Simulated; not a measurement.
# Zr3TiCu2: energies, forces and stress near the listed structure

Aim: see how energy, forces, stress and gap of Zr3TiCu2 answer to further strains and shifts, swapped elements. Nothing is relaxed unless a step says so.

Computed with an electronic-structure code (DFT PBEsol, scalar-relativistic, plane waves, PAW, unless a step's input says otherwise).

**1. The structure to begin with**

Symmetry: P4mm, No. 99, tetragonal system. Conventional cell: a = 3.154 Å, b = 3.154 Å, c = 11.011 Å, α = 90.00°, β = 90.00°, γ = 90.00°. Around Zr (site symmetry 4mm) lie 4 Cu at 2.84 Å and 8 Zr at 3.14 to 3.15 Å. Zr (site symmetry 4mm) is surrounded by 4 Cu at 2.86 Å and 4 Ti at 2.97 Å and 4 Zr at 3.15 Å. Around Zr (site symmetry 4mm) lie 4 Cu at 2.93 Å and 8 Zr at 3.14 to 3.15 Å and 1 Ti at 3.30 Å. Ti (site symmetry 4mm) is surrounded by 4 Cu at 2.64 Å and 4 Zr at 2.97 Å. Around Cu (site symmetry 4mm) lie 4 Ti at 2.64 Å and 4 Zr at 2.93 Å. Cu (site symmetry 4mm) has 8 Zr at 2.84 to 2.86 Å and 4 Cu at 3.15 Å as nearest neighbours.

Coordinates:

```
CELL_PARAMETERS angstrom
3.15432 0.00000 0.00000
0.00000 3.15432 0.00000
0.00000 0.00000 11.01133
ATOMIC_POSITIONS crystal
Zr 0.00000 0.00000 0.65145
Zr 0.00000 0.00000 0.32937
Zr 0.50000 0.50000 0.85221
Ti 0.50000 0.50000 0.15158
Cu 0.00000 0.00000 0.02411
Cu 0.50000 0.50000 0.49128
```

The structure comes from the Materials Project (structure only).

**2. A distortion that keeps the symmetry**

What differs from the listed cell: strain xx, yy, zz, yz, xz, xy = -4.0, -4.0, -1.0, +0.0, +0.0, +0.0 %; atoms moved by 0.15 Å root mean square, at most 0.27 Å.

File input.yaml:

```yaml
crystal:
  lattice:
    - [3.0278981469, 0.0, 0.0]
    - [0.0, 3.0278981469, 0.0]
    - [0.0, 0.0, 10.9003324675]
  atoms:
    - { symbol: Zr, position: [0.0, 0.0, 0.6578209276] }
    - { symbol: Zr, position: [0.0, 0.0, 0.311827825] }
    - { symbol: Zr, position: [0.5, 0.5, 0.8465919255] }
    - { symbol: Ti, position: [0.5, 0.5, 0.1761645404] }
    - { symbol: Cu, position: [0.0, 0.0, 0.0272502063] }
    - { symbol: Cu, position: [0.5, 0.5, 0.4803435752] }
basis:
  ecutwfc: 420
kpoints:
  mp_grid: { grid: [12, 12, 4] }
hamiltonian:
  xc: pbesol
scf:
  occupations: { method: gaussian, width: 0.1 }
output:
  forces: true
  stress: true
  eigenvalues: true
```

The log of the run, cut to the lines that bear on the results:

```text
Warning: RAYON_NUM_THREADS=1 ignored (pool sized by the plan → 1); use --threads N
[...]
Pseudopotentials: kind: paw
Pseudopotential: Zr, paw, valence charge 12, recommended cutoff 420 eV (normal), Zr.paw
Pseudopotential: Ti, paw, valence charge 12, recommended cutoff 420 eV (normal), Ti.paw
Pseudopotential: Cu, paw, valence charge 19, recommended cutoff 420 eV (normal), Cu.paw
Functional definition: PBEsol
[...]
Crystal: 6 atoms, lattice volume = 99.936 Å³
Basis set: ecut = 420 eV, 1917 PW (Γ), exchange–correlation on 48×48×150 points (8 copies of the dense FFT grid, shifted against one another)
Bands: 52, of which v1, the nominal top of the filled ones, is band 43 counted from 1 (42 counted from 0)
Symmetry: 8 space group operations
Space group: P4mm (ITA 99), of the structure as read, at distance tolerance 4.6e-5 Å
k-points: 84 of 576 (time reversal used)
[...]
SCF iter   1: F=—  HF=-28036.945955 eV  |F-HF|=—  |Δ(HF+E_count)|=         —  Δρ=1.96e-2  dr2=6.88e-1  ethr=1.77e-3  ⟨swp⟩=5.0  Hψ=13632  notcnv=0  defer=2
[...]
SCF iter   9: F=-28036.888529 eV  HF=-28036.888529 eV  |F-HF|=3.33e-8  |Δ(HF+E_count)|=   1.27e-7  Δρ=4.23e-6  dr2=3.78e-8  ethr=1.16e-10  ⟨swp⟩=7.7  Hψ=17286  notcnv=0
[...]
SCF converged after 9 iterations
Free energy (F): -28036.888529 eV
[...]
E sigma→0 (E₀):  -28036.879838 eV
Entropy (-TS):   -0.017382 eV (-2.897 meV/atom)
Fermi energy:    16.152622 eV
[...]
--- Forces (eV/Å), atoms counted from 1 ---
  atom   1  Zr    -0.00000000     0.00000000    -1.56318403
  atom   2  Zr     0.00000000     0.00000000     3.98901534
  atom   3  Zr    -0.00000000     0.00000000     1.53004088
  atom   4  Ti     0.00000000     0.00000000    -4.20216312
  atom   5  Cu     0.00000000     0.00000000     0.30402414
  atom   6  Cu     0.00000000     0.00000000    -0.05766235
[...]
--- Stress (GPa, compression-positive) ---
       12.468113       0.000000       0.000000
        0.000000      12.468113       0.000000
        0.000000       0.000000      10.139509
  P = ⅓ Tr σ = 11.6919 GPa (116.919 kbar)
--- Band table (eV; the first three rows and the last of 84) ---
[...]
```

Run time: 75 s. Hardware: 1 thread of an Arm CPU, shared host; peak memory 0.57 GiB.

**3. Substitution of an element, cell strained: Ti → V, first probe**

Against the listed cell: V takes all sites of Ti, and lengths are scaled by 0.996 as a first guess of the size; strain xx, yy, zz, yz, xz, xy = -3.2, -3.2, -3.2, +0.0, +0.0, +0.0 %.

File input.yaml:

```yaml
crystal:
  lattice:
    - [3.0409079994, 0.0, 0.0]
    - [0.0, 3.0409079994, 0.0]
    - [0.0, 0.0, 10.6154083455]
  atoms:
    - { symbol: Zr, position: [0.0, 0.0, 0.65145096] }
    - { symbol: Zr, position: [0.0, 0.0, 0.32936676] }
    - { symbol: Zr, position: [0.5, 0.5, 0.8522118] }
    - { symbol: V, position: [0.5, 0.5, 0.15158348], spin: 2.0 }
    - { symbol: Cu, position: [0.0, 0.0, 0.02410903] }
    - { symbol: Cu, position: [0.5, 0.5, 0.49127697] }
basis:
  ecutwfc: 420
kpoints:
  mp_grid: { grid: [6, 6, 2] }
hamiltonian:
  xc: pbesol
scf:
  occupations: { method: gaussian, width: 0.1 }
  lower_state_search: "off"
output:
  forces: true
  stress: true
  eigenvalues: true
  populations: true
magnetization:
  spin_polarized: true
```

The log of the run:

```text
Warning: RAYON_NUM_THREADS=1 ignored (pool sized by the plan → 1); use --threads N
Engine: dft, aarch64-unknown-linux-gnu
[... 2 set-up lines as earlier in the session ...]
Pseudopotential: V, paw, valence charge 13, recommended cutoff 420 eV (normal), V.paw
[... 2 set-up lines as earlier in the session ...]
  exchange = pbesol_x
  correlation = pbesol_c
Crystal: 6 atoms, lattice volume = 98.162 Å³
Basis set: ecut = 420 eV, 1891 PW (Γ), exchange–correlation on 48×48×144 points (8 copies of the dense FFT grid, shifted against one another)
Bands: 54, of which v1, the nominal top of the filled ones, is band 44 counted from 1 (43 counted from 0)
[... 2 set-up lines as earlier in the session ...]
Magnetic group: BNS 99.163 (UNI 823), of the structure as read, at distance tolerance 4.6e-5 Å
k-points: 20 of 72
Non-local potential: Zr, projectors of the file, l = 0: 3, l = 1: 2, l = 2: 2, l = 3: 2
Non-local potential: V, projectors of the file, l = 0: 3, l = 1: 2, l = 2: 3, l = 3: 1
Non-local potential: Cu, projectors of the file, l = 0: 3, l = 1: 2, l = 2: 3, l = 3: 1
PAW form: soft (Blöchl's): semilocal exchange-correlation on the pseudo side does not see the compensation charge
PAW frozen core: Zr, regenerated for the run's functional, and the local potential with it (the file was generated under x = pbe(κ = 0.804, μ = 0.2195149727645171), c = pbe(β = 0.06672455060314922))
PAW frozen core: V, regenerated for the run's functional, and the local potential with it (the file was generated under x = pbe(κ = 0.804, μ = 0.2195149727645171), c = pbe(β = 0.06672455060314922))
PAW frozen core: Cu, regenerated for the run's functional, and the local potential with it (the file was generated under x = pbe(κ = 0.804, μ = 0.2195149727645171), c = pbe(β = 0.06672455060314922))
PAW one-centre angular grid: Zr, 590 points (default); XC on 64 Gauss nodes
PAW one-centre angular grid: V, 590 points (default); XC on 64 Gauss nodes
PAW one-centre angular grid: Cu, 590 points (default); XC on 64 Gauss nodes
Initial density: superposition of atomic densities (chi_scale 0.1, normalization cell)
Starting moments: Σ|m| = 2 μB on 1 of 6 sites
Initial wavefunctions: pseudopotential atomic-orbital guess
Functional: x = pbesol(κ = 0.804, μ = 0.12345679012345678), c = pbesol(β = 0.046)
SCF iter   1: F=—  HF=-28461.614258 eV  |F-HF|=—  |Δ(HF+E_count)|=         —  Δρ=3.17e-1 (↑3.09e-1 ↓3.17e-1)  dr2=3.60e2  dr2_m=4.16e-1  M=1.413 μB ∫|m|=1.604 μB  β_m=0.30  ethr=3.10e-3  ⟨swp⟩=4.9  Hψ=6509  notcnv=0
preconditioner: auto → Kerker (q_TF=auto, 2.674 Å⁻¹)  [metal: Δε(μ)=0.006 eV  Ē_g=11.549 eV  σ=0.100 eV  W_gap=0.03  n_scr=28 (ndim 8)  ℏωp=28.3 eV  f_vac=0.000  D(μ)=11.16/eV (n_scr^D=138)]
spin=Collinear: Kerker preconditioning applied to the charge; magnetization (m = ρ↑ − ρ↓) channel mixes plain (no charge-response kernel on spin).
SCF iter   2: F=—  HF=-28471.104931 eV  |F-HF|=—  |Δ(HF+E_count)|=    9.49e0  Δρ=1.83e-1 (↑1.83e-1 ↓1.56e-1)  dr2=7.04e1  dr2_m=1.66e0  M=0.461 μB ∫|m|=0.690 μB  β_m=0.30  ethr=3.10e-3  ⟨swp⟩=3.3  Hψ=5920  notcnv=0  defer=84
SCF iter   3: F=—  HF=-28450.596139 eV  |F-HF|=—  |Δ(HF+E_count)|=    2.05e1  Δρ=7.08e-2 (↑7.08e-2 ↓6.48e-2)  dr2=1.05e1  dr2_m=3.44e-1  M=0.660 μB ∫|m|=1.080 μB  β_m=0.30  ethr=3.10e-3  ⟨swp⟩=3.4  Hψ=5687  notcnv=0  defer=95
SCF iter   4: F=—  HF=-28448.644291 eV  |F-HF|=—  |Δ(HF+E_count)|=    1.95e0  Δρ=2.58e-2 (↑2.58e-2 ↓1.98e-2)  dr2=1.42e0  dr2_m=1.73e-1  M=0.666 μB ∫|m|=1.065 μB  β_m=0.30  ethr=3.10e-3  ⟨swp⟩=2.4  Hψ=4622  notcnv=0  defer=97
SCF iter   5: F=—  HF=-28448.657263 eV  |F-HF|=—  |Δ(HF+E_count)|=   1.30e-2  Δρ=1.94e-2 (↑1.35e-2 ↓1.94e-2)  dr2=1.20e0  dr2_m=5.27e-2  M=0.730 μB ∫|m|=1.138 μB  β_m=1.00  ethr=1.63e-3  ⟨swp⟩=2.3  Hψ=3626  notcnv=0  defer=97
SCF iter   6: F=—  HF=-28448.588986 eV  |F-HF|=—  |Δ(HF+E_count)|=   6.83e-2  Δρ=1.66e-2 (↑1.66e-2 ↓1.19e-2)  dr2=7.60e-1  dr2_m=2.55e-2  M=0.558 μB ∫|m|=0.950 μB  β_m=0.30  ethr=1.38e-3  ⟨swp⟩=2.2  Hψ=3134  notcnv=0  defer=97
SCF iter   7: F=—  HF=-28448.534409 eV  |F-HF|=—  |Δ(HF+E_count)|=   5.46e-2  Δρ=4.67e-3 (↑4.67e-3 ↓4.26e-3)  dr2=3.69e-2  dr2_m=8.63e-3  M=0.576 μB ∫|m|=0.964 μB  β_m=1.00  ethr=8.73e-4  ⟨swp⟩=2.1  Hψ=3079  notcnv=0  defer=89
SCF iter   8: F=—  HF=-28448.545018 eV  |F-HF|=—  |Δ(HF+E_count)|=   1.06e-2  Δρ=8.60e-3 (↑8.24e-3 ↓8.60e-3)  dr2=3.36e-1  dr2_m=1.08e-4  M=0.576 μB ∫|m|=0.950 μB  β_m=0.30  ethr=4.25e-5  ⟨swp⟩=2.0  Hψ=3085  notcnv=0  defer=89
SCF iter   9: F=—  HF=-28448.529594 eV  |F-HF|=—  |Δ(HF+E_count)|=   1.54e-2  Δρ=3.12e-3 (↑3.12e-3 ↓2.56e-3)  dr2=1.28e-2  dr2_m=4.23e-3  M=0.521 μB ∫|m|=0.867 μB  β_m=0.30  ethr=4.25e-5  ⟨swp⟩=2.0  Hψ=4330  notcnv=0  defer=93
Mixer restart at iter 9: flushing history
spin-set hold released at iteration 9 (site moments contracting): the magnetisation degrees of freedom join the quasi-Newton model from the next iteration; the mixer history was flushed
[... 3 lines left out ...]
SCF iter  13: F=—  HF=-28448.544449 eV  |F-HF|=—  |Δ(HF+E_count)|=   7.20e-3  Δρ=3.05e-3 (↑3.05e-3 ↓2.51e-3)  dr2=1.46e-2  dr2_m=2.71e-3  M=0.369 μB ∫|m|=0.579 μB  β_m=0.40  ethr=3.77e-6  ⟨swp⟩=2.0  Hψ=3692  notcnv=0  defer=93
SCF iter  14: F=—  HF=-28448.546177 eV  |F-HF|=—  |Δ(HF+E_count)|=   1.73e-3  Δρ=1.24e-3 (↑7.10e-4 ↓1.24e-3)  dr2=3.25e-3  dr2_m=4.41e-4  M=0.248 μB ∫|m|=0.371 μB  β_m=0.70  ethr=3.77e-6  ⟨swp⟩=2.0  Hψ=3964  notcnv=0  defer=94
SCF iter  15: F=—  HF=-28448.547581 eV  |F-HF|=—  |Δ(HF+E_count)|=   1.40e-3  Δρ=1.15e-3 (↑8.46e-4 ↓1.15e-3)  dr2=2.04e-3  dr2_m=4.01e-4  M=0.165 μB ∫|m|=0.249 μB  β_m=0.70  ethr=3.74e-6  ⟨swp⟩=2.0  Hψ=3069  notcnv=0  defer=90
SCF iter  16: F=—  HF=-28448.549152 eV  |F-HF|=—  |Δ(HF+E_count)|=   1.57e-3  Δρ=1.49e-3 (↑1.49e-3 ↓1.36e-3)  dr2=7.03e-3  dr2_m=1.24e-4  M=0.066 μB ∫|m|=0.094 μB  β_m=0.50  ethr=2.35e-6  ⟨swp⟩=2.0  Hψ=3942  notcnv=0  defer=85  recentre
SCF iter  17: F=—  HF=-28448.548409 eV  |F-HF|=—  |Δ(HF+E_count)|=   7.44e-4  Δρ=5.58e-4 (↑4.66e-4 ↓5.58e-4)  dr2=2.50e-4  dr2_m=1.61e-4  M=0.089 μB ∫|m|=0.135 μB  β_m=0.79  ethr=2.35e-6  ⟨swp⟩=2.0  Hψ=3828  notcnv=0  defer=85
SCF iter  18: F=—  HF=-28448.548819 eV  |F-HF|=—  |Δ(HF+E_count)|=   4.11e-4  Δρ=2.11e-4 (↑1.42e-4 ↓2.11e-4)  dr2=1.07e-4  dr2_m=6.03e-6  M=0.012 μB ∫|m|=0.019 μB  β_m=0.86  ethr=2.87e-7  ⟨swp⟩=2.0  Hψ=3438  notcnv=0  defer=84
SCF iter  19: F=—  HF=-28448.548810 eV  |F-HF|=—  |Δ(HF+E_count)|=   9.17e-6  Δρ=9.36e-5 (↑9.36e-5 ↓9.08e-5)  dr2=2.68e-5  dr2_m=1.08e-6  M=-0.003 μB ∫|m|=0.007 μB  β_m=0.85  ethr=1.22e-7  ⟨swp⟩=2.0  Hψ=2890  notcnv=0  defer=84
SCF iter  20: F=—  HF=-28448.548817 eV  |F-HF|=—  |Δ(HF+E_count)|=   6.74e-6  Δρ=4.59e-5 (↑4.59e-5 ↓4.57e-5)  dr2=1.71e-5  dr2_m=1.07e-7  M=-0.000 μB ∫|m|=0.001 μB  β_m=0.83  ethr=3.08e-8  ⟨swp⟩=2.0  Hψ=2598  notcnv=0  defer=84
SCF iter  21: F=—  HF=-28448.548817 eV  |F-HF|=—  |Δ(HF+E_count)|=   5.34e-9  Δρ=4.25e-5 (↑3.95e-5 ↓4.25e-5)  dr2=9.97e-6  dr2_m=6.75e-8  M=0.001 μB ∫|m|=0.002 μB  β_m=0.65  ethr=1.97e-8  ⟨swp⟩=1.5  Hψ=2198  notcnv=0  defer=84
SCF iter  22: F=—  HF=-28448.548817 eV  |F-HF|=—  |Δ(HF+E_count)|=   4.96e-7  Δρ=1.18e-5 (↑1.11e-5 ↓1.18e-5)  dr2=5.09e-7  dr2_m=1.71e-8  M=0.000 μB ∫|m|=0.001 μB  β_m=0.82  ethr=1.15e-8  ⟨swp⟩=1.4  Hψ=2125  notcnv=0  defer=84
Error: SIGTERM received: cancelled by the caller after 22 completed SCF iterations
```

Run time: 65 s. Hardware: 1 thread of an Arm CPU, shared host.

The run hit its time limit, so its numbers aren't used.

**4. Substitution of an element, cell strained: Ti → Zn, first probe**

Against the listed cell: Zn takes all sites of Ti, and lengths are scaled by 0.976 as a first guess of the size; strain xx, yy, zz, yz, xz, xy = +0.0, +0.0, -9.0, +0.0, +0.0, +0.0 %; atoms moved by 0.06 Å root mean square, at most 0.10 Å.

File input.yaml:

```yaml
crystal:
  lattice:
    - [3.0793711013, 0.0, 0.0]
    - [0.0, 3.0793711013, 0.0]
    - [0.0, 0.0, 9.7824680868]
  atoms:
    - { symbol: Zr, position: [0.0, 0.0, 0.6608962354] }
    - { symbol: Zr, position: [0.0, 0.0, 0.3200610345] }
    - { symbol: Zr, position: [0.5, 0.5, 0.8511770143] }
    - { symbol: Zn, position: [0.5, 0.5, 0.1510795326] }
    - { symbol: Cu, position: [0.0, 0.0, 0.024682168] }
    - { symbol: Cu, position: [0.5, 0.5, 0.4921030152] }
basis:
  ecutwfc: 420
kpoints:
  mp_grid: { grid: [6, 6, 2] }
hamiltonian:
  xc: pbesol
scf:
  occupations: { method: gaussian, width: 0.1 }
output:
  forces: true
  stress: true
  eigenvalues: true
```

The log of the run, cut to the lines that bear on the results:

```text
[...]
SCF converged after 10 iterations
Free energy (F): -28844.604759 eV
[...]
E sigma→0 (E₀):  -28844.593446 eV
Entropy (-TS):   -0.022627 eV (-3.771 meV/atom)
Fermi energy:    16.866970 eV
[...]
--- Forces (eV/Å), atoms counted from 1 ---
  atom   1  Zr     0.00000000     0.00000000    -1.75220935
  atom   2  Zr     0.00000000     0.00000000     0.46718422
  atom   3  Zr     0.00000000     0.00000000     1.72780088
  atom   4  Zn    -0.00000000     0.00000000    -0.64872963
  atom   5  Cu     0.00000000     0.00000000    -0.04415834
  atom   6  Cu    -0.00000000     0.00000000     0.25018398
[...]
--- Stress (GPa, compression-positive) ---
       16.112959       0.000000       0.000000
        0.000000      16.112959       0.000000
        0.000000       0.000000      16.930593
  P = ⅓ Tr σ = 16.3855 GPa (163.855 kbar)
--- Band table (eV; the first three rows and the last of 20) ---
[...]
```

It took 17 s on 1 thread of an Arm CPU, shared host; peak memory 0.38 GiB.

**5. One element swapped, cell strained: Ti → Zn, first probe**

What differs from the listed cell: Zn takes all sites of Ti, and lengths are scaled by 0.976 as a first guess of the size; strain xx, yy, zz, yz, xz, xy = -1.7, -1.7, -0.2, +0.0, +0.0, +0.0 %; atoms moved by 0.10 Å root mean square, at most 0.17 Å.

File input.yaml:

```yaml
crystal:
  lattice:
    - [3.0246962328, 0.0, 0.0]
    - [0.0, 3.0246962328, 0.0]
    - [0.0, 0.0, 10.7200168536]
  atoms:
    - { symbol: Zr, position: [0.0, 0.0, 0.6486422859] }
    - { symbol: Zr, position: [0.0, 0.0, 0.3343823193] }
    - { symbol: Zr, position: [0.5, 0.5, 0.8657980962] }
    - { symbol: Zn, position: [0.5, 0.5, 0.1361835226] }
    - { symbol: Cu, position: [0.0, 0.0, 0.0283834486] }
    - { symbol: Cu, position: [0.5, 0.5, 0.4866093274] }
basis:
  ecutwfc: 420
kpoints:
  mp_grid: { grid: [6, 6, 2] }
hamiltonian:
  xc: pbesol
scf:
  occupations: { method: gaussian, width: 0.1 }
output:
  forces: true
  stress: true
  eigenvalues: true
```

The log of the run, cut to the lines that bear on the results:

```text
[...]
SCF converged after 10 iterations
Free energy (F): -28844.845629 eV
[...]
E sigma→0 (E₀):  -28844.826900 eV
Entropy (-TS):   -0.037458 eV (-6.243 meV/atom)
Fermi energy:    15.703005 eV
[...]
--- Forces (eV/Å), atoms counted from 1 ---
  atom   1  Zr     0.00000000     0.00000000     0.89012460
  atom   2  Zr     0.00000000     0.00000000    -1.28067287
  atom   3  Zr     0.00000000     0.00000000    -1.23421704
  atom   4  Zn    -0.00000000     0.00000000     1.13549663
  atom   5  Cu    -0.00000000     0.00000000     0.24137740
  atom   6  Cu    -0.00000000     0.00000000     0.24783714
[...]
--- Stress (GPa, compression-positive) ---
        7.629990       0.000000      -0.000000
        0.000000       7.629990       0.000000
       -0.000000       0.000000       6.324722
  P = ⅓ Tr σ = 7.1949 GPa (71.949 kbar)
--- Band table (eV; the first three rows and the last of 20) ---
[...]
```

Wall time 18 s (1 thread of an Arm CPU, shared host); peak memory 0.38 GiB.

(Part 1 of 2 ends here.)
